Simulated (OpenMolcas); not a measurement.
# Tc⁴⁺ among point charges: CASSCF and CASPT2 levels and susceptibility, part 2 of 2

How does a field of 6 point charges split the states of Tc⁴⁺, and what χT follows?

OpenMolcas 26.06; ANO-RCC-VDZP, DKH2, active space 3 electrons in 5 orbitals (4d), orbitals: per spin and parity. Surroundings: 6 point charges of -0.85 e arranged as a tetragonal octahedron (D4h), 2.09 Å from the ion, with the axial distance 2.153 Å. Earlier steps stand in the parts before.

### 6 CASPT2: IPEA 0.25, imaginary shift 0.1 (closed shells correlated: 4s 4p)

a.inp reads:

```
>>> COPY JOB001 $Project.JobIph
&CASPT2
Multistate=10 1 2 3 4 5 6 7 8 9 10
NoMult
Frozen=8 6
IPEA=0.25
Imaginary=0.1
MaxIter=60
WThr=0.0 0.3 0.05
PrWF=0.5
NoMix
>>> COPY JOB002 $Project.JobIph
&CASPT2
Multistate=40 1 2 3 4 5 6 7 8 9 10 11 12 13 14 15 16 17 18 19 20 21 22
23 24 25 26 27 28 29 30 31 32 33 34 35 36 37 38 39 40
NoMult
Frozen=8 6
IPEA=0.25
Imaginary=0.1
MaxIter=60
WThr=0.0 0.3 0.05
PrWF=0.5
NoMix
```

Standard output:

```text
Orbital specifications:
      -----------------------

      Symmetry species                           1   2
                                                ag  au
      Frozen orbitals                            8   6
      Inactive orbitals                          1   3
      Active orbitals                            5   0
      Secondary orbitals                         7  13
      Deleted orbitals                           0   0
      Number of basis functions                 21  22
Type of calculation                        SS-CASPT2
      Fock operator                              state-specific
      IPEA shift                                 0.25
      Real shift                                 0.00
      Imaginary shift                            0.10
      The input orbitals will be transformed to quasi-canonical
Reference energy:       -4284.2910962166
      E2 (Non-variational):      -0.1864880378
      Shift correction:          -0.0000902894
      E2 (Variational):          -0.1865783272
      Total energy:           -4284.4776745438
      Residual norm:              0.0000009368
      Reference weight:           0.96164
      Contributions to the CASPT2 correlation energy
      Active & Virtual Only:         -0.0126091199
      One Inactive Excited:          -0.0857194393
      Two Inactive Excited:          -0.0881594786
Reference energy:       -4284.2774941686
      E2 (Non-variational):      -0.1883275807
      Shift correction:          -0.0000943197
      E2 (Variational):          -0.1884219004
      Total energy:           -4284.4659160690
      Residual norm:              0.0000000307
      Reference weight:           0.96073
      Contributions to the CASPT2 correlation energy
      Active & Virtual Only:         -0.0131140189
      One Inactive Excited:          -0.0866975205
      Two Inactive Excited:          -0.0885160413
::    CASPT2 Root  1     Total energy:  -4284.47767454
::    CASPT2 Root  2     Total energy:  -4284.46591607
::    CASPT2 Root  3     Total energy:  -4284.46591607
::    CASPT2 Root  4     Total energy:  -4284.46284996
::    CASPT2 Root  5     Total energy:  -4284.45527677
::    CASPT2 Root  6     Total energy:  -4284.45356575
::    CASPT2 Root  7     Total energy:  -4284.45356575
::    CASPT2 Root  8     Total energy:  -4284.41136689
::    CASPT2 Root  9     Total energy:  -4284.40874675
::    CASPT2 Root 10     Total energy:  -4284.40874677
Orbital specifications:
      -----------------------

      Symmetry species                           1   2
                                                ag  au
      Frozen orbitals                            8   6
      Inactive orbitals                          1   3
      Active orbitals                            5   0
      Secondary orbitals                         7  13
      Deleted orbitals                           0   0
      Number of basis functions                 21  22
Type of calculation                        SS-CASPT2
      Fock operator                              state-specific
      IPEA shift                                 0.25
      Real shift                                 0.00
      Imaginary shift                            0.10
      The input orbitals will be transformed to quasi-canonical
Reference energy:       -4284.2171190638
      E2 (Non-variational):      -0.1943942019
      Shift correction:          -0.0001068296
      E2 (Variational):          -0.1945010315
      Total energy:           -4284.4116200953
      Residual norm:              0.0000007026
      Reference weight:           0.95872
      Contributions to the CASPT2 correlation energy
      Active & Virtual Only:         -0.0150437848
      One Inactive Excited:          -0.0896726063
      Two Inactive Excited:          -0.0896778108
Reference energy:       -4284.2168290672
      E2 (Non-variational):      -0.1938208876
      Shift correction:          -0.0001050751
      E2 (Variational):          -0.1939259627
      Total energy:           -4284.4107550299
      Residual norm:              0.0000006894
      Reference weight:           0.95899
      Contributions to the CASPT2 correlation energy
      Active & Virtual Only:         -0.0149743467
      One Inactive Excited:          -0.0891917198
      Two Inactive Excited:          -0.0896548211
::    CASPT2 Root  1     Total energy:  -4284.41162010
::    CASPT2 Root  2     Total energy:  -4284.41075503
::    CASPT2 Root  3     Total energy:  -4284.40922525
::    CASPT2 Root  4     Total energy:  -4284.40922525
::    CASPT2 Root  5     Total energy:  -4284.40888722
::    CASPT2 Root  6     Total energy:  -4284.40612534
::    CASPT2 Root  7     Total energy:  -4284.40198532
::    CASPT2 Root  8     Total energy:  -4284.40198532
::    CASPT2 Root  9     Total energy:  -4284.40187011
::    CASPT2 Root 10     Total energy:  -4284.38949649
::    CASPT2 Root 11     Total energy:  -4284.38949648
::    CASPT2 Root 12     Total energy:  -4284.38842892
::    CASPT2 Root 13     Total energy:  -4284.38845590
::    CASPT2 Root 14     Total energy:  -4284.38650148
::    CASPT2 Root 15     Total energy:  -4284.38650148
::    CASPT2 Root 16     Total energy:  -4284.38342174
::    CASPT2 Root 17     Total energy:  -4284.38226178
::    CASPT2 Root 18     Total energy:  -4284.38096929
::    CASPT2 Root 19     Total energy:  -4284.37851086
::    CASPT2 Root 20     Total energy:  -4284.37851086
::    CASPT2 Root 21     Total energy:  -4284.37323275
::    CASPT2 Root 22     Total energy:  -4284.37323275
::    CASPT2 Root 23     Total energy:  -4284.37111488
::    CASPT2 Root 24     Total energy:  -4284.37358907
::    CASPT2 Root 25     Total energy:  -4284.37126804
::    CASPT2 Root 26     Total energy:  -4284.37126804
::    CASPT2 Root 27     Total energy:  -4284.36180300
::    CASPT2 Root 28     Total energy:  -4284.35932517
::    CASPT2 Root 29     Total energy:  -4284.33371013
::    CASPT2 Root 30     Total energy:  -4284.33244953
```

This run took 2.6 s in all on 1 thread, shared host.

SS-CASPT2: lowest energy less the reference's lowest, -0.1866 hartree; reference weights 0.953 to 0.962.

Spin-free states, with their symmetry labels:

```
state  degeneracy  E (cm-1)  free-ion L (%)
  4B1           1         0         F (100)
   4E           2      2581         F (100)
  4B2           1      3254         F (100)
  4A2           1      4916          F (98)
   4E           2      5291          F (99)
  2A1           1     14497          G (81)
  4A2           1     14553          P (98)
  2B1           1     14687          G (82)
   2E           2     15023          G (80)
  2A2           1     15097          G (78)
   4E           2     15128          P (99)
  2A1           1     15703         G (100)
   2E           2     16612          G (93)
  2B2           1     16637          G (94)
   2E           2     19353          H (61)
  2B2           1     19581          H (80)
  2A2           1     19587          H (62)
   2E           2     20010          H (67)
  2B1           1     20686          H (62)
  2A1           1     20941          H (61)
  2A2           1     21224          P (59)
   2E           2     21764          H (53)
  2B2           1     22844          D (77)
   2E           2     22922          H (81)
```

With spin-orbit coupling:

| E (cm-1) | Degeneracy | Label | 2S+1 | g |
| --- | --- | --- | --- | --- |
| 0 | 2 | E3/2 | 4 | 0.92 2.17 2.17 |
| 72 | 2 | E1/2 | 4 | 0.24 0.24 3.42 |
| 2600 | 2 | E3/2 | 4 | 1.35 2.50 2.50 |
| 2710 | 2 | E1/2 | 4 | 2.50 2.70 2.70 |
| 3230 | 2 | E3/2 | 4 | 0.65 0.65 2.15 |
| 3420 | 2 | E3/2 | 4 | 0.69 3.20 3.20 |
| 3570 | 2 | E1/2 | 4 | 0.37 4.30 4.30 |
| 4020 | 2 | E1/2 | 4 | 0.07 0.07 7.99 |
| 5240 | 2 | E3/2 | 4 | 1.13 1.25 1.25 |
| 5760 | 2 | E1/2 | 4 | 0.99 3.21 3.21 |
| 6080 | 2 | E3/2 | 4 | 2.80 2.80 4.06 |
| 6760 | 2 | E1/2 | 4 | 2.37 2.37 2.85 |
| 6790 | 2 | E3/2 | 4 | 2.06 3.76 3.76 |
| 7200 | 2 | E1/2 | 4 | 4.64 4.87 4.87 |
| 14390 | 2 | E3/2 | 4 | 0.09 0.09 5.11 |
| 14450 | 2 | E1/2 | 4 | 1.47 2.16 2.16 |
| 14700 | 2 | E1/2 | 4 | 2.39 2.90 2.90 |
| 14790 | 2 | E1/2 | 2 | 0.63 0.63 2.27 |
| 14900 | 2 | E3/2 | 2 | 0.03 2.48 2.48 |
| 15450 | 2 | E1/2 | 2 | 0.92 0.92 1.63 |
| 15960 | 2 | E3/2 | 2 | 2.49 3.02 3.02 |
| 16070 | 2 | E1/2 | 2 | 2.30 2.30 3.85 |
| 16120 | 2 | E1/2 | 4 | 2.29 2.29 2.31 |
| 16260 | 2 | E3/2 | 4 | 0.05 0.05 3.65 |

Powder χT (cm³ K/mol): 0.33 at 2 K, 0.34 at 5 K, 0.36 at 10 K, 0.39 at 20 K, 0.47 at 50 K, 0.54 at 100 K, 0.57 at 150 K, 0.60 at 200 K, 0.63 at 250 K, 0.66 at 300 K.

### 7 The methods side by side

A. CASSCF
B. SS-CASPT2, IPEA 0.25, imaginary shift 0.1 (closed shells correlated: 4s 4p)

```
method  ground state  first state of that spin (cm-1)  first gap with spin-orbit (cm-1)  χT at 300 K
     A           4B1                          4E 2985                              29.6         0.72
     B           4B1                          4E 2581                              71.8         0.66
```

### 8 What came out

This closing draws on all 2 parts.

| quantity | value |
| --- | --- |
| method | SS-CASPT2, IPEA 0.25, imaginary shift 0.1 (closed shells correlated: 4s 4p) |
| spin-free ground state | 4B1, 1-fold in its orbital part |
| first state of the same spin within the active space | 4E at 2580 cm⁻¹ |
| lowest level | 2-fold E3/2, g = 0.92, 2.17, 2.17 |
| next level | 71.8 cm⁻¹ |
| χT at 300 K | 0.66 cm³ K/mol |
| effective moment at 300 K | 2.30 μB |

Cost by method:

```
                                              method  time of its own steps  time with the reference
                                           A. CASSCF                  8.5 s                    8.5 s
B. SS-CASPT2, IPEA 0.25, imaginary shift 0.1, +4s 4p                  2.6 s                     11 s
```

Times are of one thread on a shared host.

**Reading.** The spin-free ground state (4B1) comes to 100 % from free-ion F terms and keeps the highest spin of the shell. χT at 300 K is 0.66, against 1.88 cm³ K/mol for the spin alone, so spin-orbit coupling lowers it. The field of point charges can differ much from that of real complexes. This is an electrostatic model: the charges have no orbitals.
